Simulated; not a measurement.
SnI3:

```
I Sn
1.0
     6.01519    0.00000    0.00000
     0.00000    6.01519    0.00000
     0.00000    0.00000    6.01519
I Sn
3 1
Cartesian
  0.0000 3.0076 0.0000
  0.0000 0.0000 3.0076
  3.0076 0.0000 0.0000
  0.0000 0.0000 0.0000
```

The cell comes from a database or a generator and needn't be the stable form of this composition.

```yaml
Program: an electronic-structure code
Task: single point
Functional: PBE
Potentials_or_basis: built-in PAW
Cutoff: "420 eV (not typed: the program's choice for these potentials)"
k_mesh: 5 × 5 × 5
Occupations: fermi-dirac, width 0.05 eV
Spin: no spin polarisation
```

On this cell: pressure 0.3 GPa; largest force zero by symmetry; band gap on the k mesh none (metal or under the smearing width).

The same run follows on a disturbed copy (atoms moved at random, drawn with an rms of 0.05 Å):

```
I Sn
1.0
     6.01519    0.00000    0.00000
     0.00000    6.01519    0.00000
     0.00000    0.00000    6.01519
I Sn
3 1
Direct
  0.00580 0.50671 0.98752
  0.00354 0.00438 0.49855
  0.50152 0.00430 0.00045
  0.99365 0.99576 0.01024
```

What changes?

The energy (extrapolated to zero smearing) moves by -1.1 meV/atom; pressure 0.4 GPa; largest force 0.079 eV/Å; band gap on the k mesh none (metal or under the smearing width).

Forces on the atoms (eV/Å):
```
I    0.027 -0.062 -0.041
I    0.027  0.034  0.028
I   -0.016  0.035 -0.039
Sn  -0.038 -0.007  0.052
```

The energy falls, though the first cell shows no forces: that form is unstable against this distortion, unless noise or another electronic state is at work.

Caveats: an odd number of electrons without spin polarisation forces a metal; a magnetic or distorted state may lie lower.

Time and hardware: of two timed runs behind this (PBE single point; inputs of 4 atoms), the shorter needed 3.1 s of wall time and the longer 21 s, on 2 threads of Arm Neoverse V2. Launch command: `dft run input.yaml --threads 2 --pin off --max-ram 5120MiB --backend cpu --events-out ev --progress --plain --runs-dir out`. The hosts were shared, so the times are rough. The program was a development build.
